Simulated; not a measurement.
# TiZn (Pm-3m): relaxation of cell and ions in Python

What cell does TiZn (Pm-3m) relax to? Wanted for TiZn (Pm-3m): a relaxation of cell and ions.

Program: the Python package of the program. Level of theory: DFT LDA, plane waves, PAW. These are calculated values, not measurements.

## 1. The structure

The structure is cubic, space group Pm-3m (No. 221). Conventional cell: a = 3.124 Å, b = 3.124 Å, c = 3.124 Å, α = 90.00°, β = 90.00°, γ = 90.00°. Ti (site symmetry m-3m) has 8 Zn at 2.71 Å as nearest neighbours. Around Zn (site symmetry m-3m) lie 8 Ti at 2.71 Å.

The script holds or builds the structure itself.

## 2. Script

vcrelax_tizn.py reads:

```python
from collections import defaultdict
from dataclasses import dataclass

import dft as az
from ase import Atoms
from ase.neighborlist import neighbor_list
import numpy as np
from pymatgen.core import Lattice, Structure
from pymatgen.io.ase import AseAtomsAdaptor


@dataclass
class RunConfig:
    xc: str = "lda"
    filling: str = "fermi_dirac"
    smearing_width: float = 0.1
    force_tol: float = 0.01


opts = RunConfig()

def edges_and_angles(cell):
    cell = np.asarray(cell)
    a, b, c = np.linalg.norm(cell, axis=1)
    cosines = cell[1] @ cell[2] / (b * c), cell[0] @ cell[2] / (a * c), cell[0] @ cell[1] / (a * b)
    return (a, b, c, *np.degrees(np.arccos(cosines)))

pmg_structure = Structure(
    Lattice([(3.123748, 0.0, 0.0), (0.0, 3.123748, 0.0), (0.0, 0.0, 3.123748)]),
    ["Ti", "Zn"],
    [
        (0.5, 0.5, 0.5),
        (0.0, 0.0, 0.0),
    ],
)
system = az.Crystal.from_ase(AseAtomsAdaptor.get_atoms(pmg_structure))

model = (
    system.calculation()
    .basis(31 * az.Ry)
    .functional(opts.xc)
    .kpoints(7)
    .occupations(opts.filling, width=opts.smearing_width)
    .relax(force_tolerance=opts.force_tol, max_steps=100, fix_cell=["angles"])
    .density_of_states(energy_step=0.1, method="smearing", broadening_width=0.15, projected=True)
)
steps = []


def collect(event):
    if event["event"] == "relax_step":
        steps.append(event["data"])


out = model.session().plan().execute(on_event=collect)
rep = out.report
for s in steps:
    flag = "" if s["accepted"] else "  (rejected)"
    print("step %2d  E = %.5f eV  largest force component = %.4f eV/A%s" % (s["step"], s["lagrangian_ev"], s["allowed_force_max_ev_ang"], flag))

first, last = steps[0], steps[-1]
symbols = [site.symbol for site in out.lattice.sites]
print(f"energy gained {first['lagrangian_ev'] - last['lagrangian_ev']:.4f} eV in {len(steps) - 1} steps")
for label, vectors in (("before", first["cell_ang"]), ("after", out.lattice.cell_ang)):
    print(label, "a b c (A) {:.4f} {:.4f} {:.4f}  angles {:.2f} {:.2f} {:.2f}".format(*edges_and_angles(vectors)), f" V = {abs(np.linalg.det(vectors)):.3f} A^3")
print("final stress xx yy zz (GPa, compression positive):", np.round(np.diag(rep["stress_gpa"]), 3) + 0.0)

print("relaxed fractional positions")
for site in out.lattice.sites:
    print(f"  {site.symbol:2s}", " ".join(f"{v % 1:8.5f}" for v in np.round(site.position_frac, 5)))

final = Atoms(symbols, positions=last["positions_ang"], cell=out.lattice.cell_ang, pbc=True)
i, j, d = neighbor_list("ijd", final, 4.5)
print("neighbours within 1.2 times the shortest distance of each atom (A)")
for atom in range(len(final)):
    near = [m for m in np.argsort(d) if i[m] == atom]
    shell = [m for m in near if d[m] < 1.2 * d[near[0]]]
    print(f"{symbols[atom]}{atom} ({len(shell)}):", ", ".join(f"{symbols[j[m]]} {d[m]:.3f}" for m in shell))

change = np.array(last["positions_ang"]) @ np.linalg.inv(last["cell_ang"]) - np.array(first["positions_ang"]) @ np.linalg.inv(first["cell_ang"])
moved = np.linalg.norm(change @ np.array(last["cell_ang"]), axis=1)
print("displacement within the cell, strain taken out (A):", " ".join(f"{s}:{d:.3f}" for s, d in zip(symbols, moved)))

print("%-22s %14.5f eV" % ("F = E - TS", rep["free_energy_ev"]))
print("%-22s %14.5f eV" % ("E", rep["internal_energy_ev"]))
print("%-22s %14.5f eV" % ("Harris-Foulkes", rep["harris_foulkes_ev"]))
print("%-22s %14.5f eV" % ("Fermi level", rep["fermi_energy_ev"]))

dos = out.density_of_states()
energy = np.asarray(dos.energies_ev) - dos.fermi_ev
projected = out.projected_density_of_states()
by_shell = defaultdict(float)
for site in projected.sites:
    for shell in site.shells:
        for part in shell.curves:
            by_shell[f"{site.species} {'spdf'[shell.l]}"] += np.sum(part.g_bin_mean_per_ev, axis=0)
print("E - E_F  " + " ".join(f"{name:>7s}" for name in by_shell))
for e in np.arange(-8, 8 + 0.1, 1.0):
    print(f"{e:7.1f}  " + " ".join(f"{np.interp(e, energy, curve):7.3f}" for curve in by_shell.values()))
```

## 3. The calls as engine input

The engine receives this input:

```yaml
crystal:
  lattice:
    - [3.123748, 0.0, 0.0]
    - [0.0, 3.123748, 0.0]
    - [0.0, 0.0, 3.123748]
  atoms:
    - { symbol: Ti, position: [0.5, 0.5, 0.5] }
    - { symbol: Zn, position: [0.0, 0.0, 0.0] }
basis:
  ecutwfc: 421.77648681281397
kpoints:
  mp_grid:
    grid: [7, 7, 7]
hamiltonian:
  xc: lda
scf:
  occupations:
    method: fermi_dirac
    width: 0.1
relax:
  f_tol: 0.01
  max_steps: 100
  cell:
    fix: [angles]
output:
  dos:
    de: 0.1
    method:
      smearing:
        sigma: 0.15
    projected: true
```

## 4. Running it

Launch:

```bash
$ python vcrelax_tizn.py
```

The log of the run:

```text
step  1  E = -5696.99844 eV  largest force component = 0.0000 eV/A
step  2  E = -5697.03539 eV  largest force component = 0.0000 eV/A
step  3  E = -5697.03871 eV  largest force component = 0.0000 eV/A
step  4  E = -5697.03877 eV  largest force component = 0.0000 eV/A
step  5  E = -5697.03830 eV  largest force component = 0.0000 eV/A
energy gained 0.0399 eV in 4 steps
before a b c (A) 3.1237 3.1237 3.1237  angles 90.00 90.00 90.00  V = 30.481 A^3
after a b c (A) 3.0641 3.0641 3.0641  angles 90.00 90.00 90.00  V = 28.768 A^3
final stress xx yy zz (GPa, compression positive): [-0.026 -0.026 -0.026]
relaxed fractional positions
  Ti  0.50000  0.50000  0.50000
  Zn  0.00000  0.00000  0.00000
neighbours within 1.2 times the shortest distance of each atom (A)
Ti0 (14): Zn 2.654, Zn 2.654, Zn 2.654, Zn 2.654, Zn 2.654, Zn 2.654, Zn 2.654, Zn 2.654, Ti 3.064, Ti 3.064, Ti 3.064, Ti 3.064, Ti 3.064, Ti 3.064
Zn1 (14): Ti 2.654, Ti 2.654, Ti 2.654, Ti 2.654, Ti 2.654, Ti 2.654, Ti 2.654, Ti 2.654, Zn 3.064, Zn 3.064, Zn 3.064, Zn 3.064, Zn 3.064, Zn 3.064
displacement within the cell, strain taken out (A): Ti:0.000 Zn:0.000
F = E - TS                -5697.03830 eV
E                         -5697.00583 eV
Harris-Foulkes            -5697.03830 eV
Fermi level                  13.65454 eV
E - E_F     Ti s    Ti p    Ti d    Zn s    Zn d
   -8.0    0.113   0.002   0.001   0.064   0.011
   -7.0    0.061   0.004   0.069   0.072   7.016
   -6.0    0.097   0.005   0.018   0.121   0.037
   -5.0    0.131   0.008   0.068   0.268   0.050
   -4.0    0.027   0.003   0.353   0.315   0.061
   -3.0    0.192   0.003   0.292   0.127   0.020
   -2.0    0.226   0.003   0.802   0.016   0.018
   -1.0    0.092   0.002   0.948   0.031   0.030
    0.0    0.001   0.000   0.366   0.006   0.004
    1.0    0.117   0.001   1.814   0.015   0.018
    2.0    0.044   0.000   1.946   0.018   0.030
    3.0    0.029   0.000   0.113   0.131   0.002
    4.0    0.129   0.000   0.302   0.101   0.001
    5.0    0.005   0.000   0.011   0.008   0.000
    6.0    0.031   0.000   0.027   0.064   0.000
    7.0    0.000   0.000   0.000   0.000   0.000
    8.0    0.000   0.000   0.000   0.000   0.000
```

Wall time 5.3 s (1 thread of Arm Neoverse V1, shared host); peak memory 0.42 GiB.

Lines on the test bed's own set-up are left out of the output.

## 5. What the engine kept of the run

From the engine's report, whether the script printed it or not:

| item | value |
| --- | --- |
| SCF cycles in all | 30 |
| k-points solved | 20 |
| plane waves | 587 |
| bands | 16 |
| valence electrons | 24 |
| free energy (eV) | -5697.03830 |
| Fermi level (eV) | 13.655 |
| lowest empty less highest filled level on the mesh, by band count (eV) | 0.352 |
| pressure (GPa; positive when compressed) | -0.03 |

## 6. How the relaxation went

Step by step:

```csv
step,energy from step 1 (eV/cell),largest force component (eV/Å),pressure (GPa),volume (Å³)
1,0.0000,0.0000,-7.05,30.48
2,-0.0370,0.0000,2.41,28.29
3,-0.0403,0.0000,-0.23,28.82
4,-0.0403,0.0000,-0.01,28.77
5,-0.0399,0.0000,-0.03,28.77
```

Step 1 is the start. Step 5 repeats the geometry before it on a plane-wave basis chosen anew for that cell, so its energy need not be comparable with the rows above.

|  | before | after | change |
| --- | --- | --- | --- |
| a (Å) | 3.124 | 3.064 | -1.9 % |
| b (Å) | 3.124 | 3.064 | -1.9 % |
| c (Å) | 3.124 | 3.064 | -1.9 % |
| volume (Å³/atom) | 15.24 | 14.38 | -5.6 % |
| shortest distance (Å) | 2.705 | 2.654 | -1.9 % |
| space group (0.01 Å) | Pm-3m | Pm-3m | same |

Forces and stress were held to the start's 48 operations: a distortion of lower symmetry was not tested.

## 7. Density of states

From dos.tsv among the run's results, states per cell in windows of 2 eV from the Fermi level (on a coarse mesh the curve is spiky, and it ends where the bands solved end):

| from | to | states |
| --- | --- | --- |
| -10 | -8 | 0.11 |
| -8 | -6 | 10.40 |
| -6 | -4 | 1.24 |
| -4 | -2 | 1.18 |
| -2 | 0 | 3.09 |
| 0 | 2 | 4.83 |
| 2 | 4 | 2.25 |
| 4 | 6 | 0.84 |
| 6 | 8 | 0.06 |

## 8. Outcome

```
                                         quantity                                                                      value
                                      free energy                                         -5697.0383 eV (-2848.5192 eV/atom)
                          moves of the relaxation                                                                          3
energy gained (ahead of the last change of basis)                                                              20.2 meV/atom
                     last largest force component                                                                0.0000 eV/Å
                        relaxed conventional cell  a = 3.064 Å, b = 3.064 Å, c = 3.064 Å, α = 90.00°, β = 90.00°, γ = 90.00°
                           space group at the end                                                                      Pm-3m
```

**Reading.** The volume shrank by 5.6 % over 3 moves, and the space group stayed Pm-3m. What to keep in mind:
- The run is spin-unpolarised.
- Along an axis with an odd division the mesh misses the point at one half; a gap read on a finite mesh is an upper bound on this functional's gap.
- Forces vanish by symmetry, so the ions can't move, and the end may be a saddle.
- The zero of the levels is a convention of the potentials, so an absolute Fermi energy is no work function.
- Projections exist only for the shells that the potentials hold, some of them semicore, and samples at single energies can miss narrow peaks.
- Energies along a relaxation are free energies. Rows at an unchanged volume are solved on a plane-wave basis chosen afresh for that cell, so the energy jumps there and such rows are no steps of the walk.
- An opening on this mesh may only mean that it misses a point where bands touch.
- This cell is a computed structure, which may not be the phase found in nature.
- The computed bands are complete only to about 3.2 eV above the Fermi level; beyond that the density of states is undercounted.
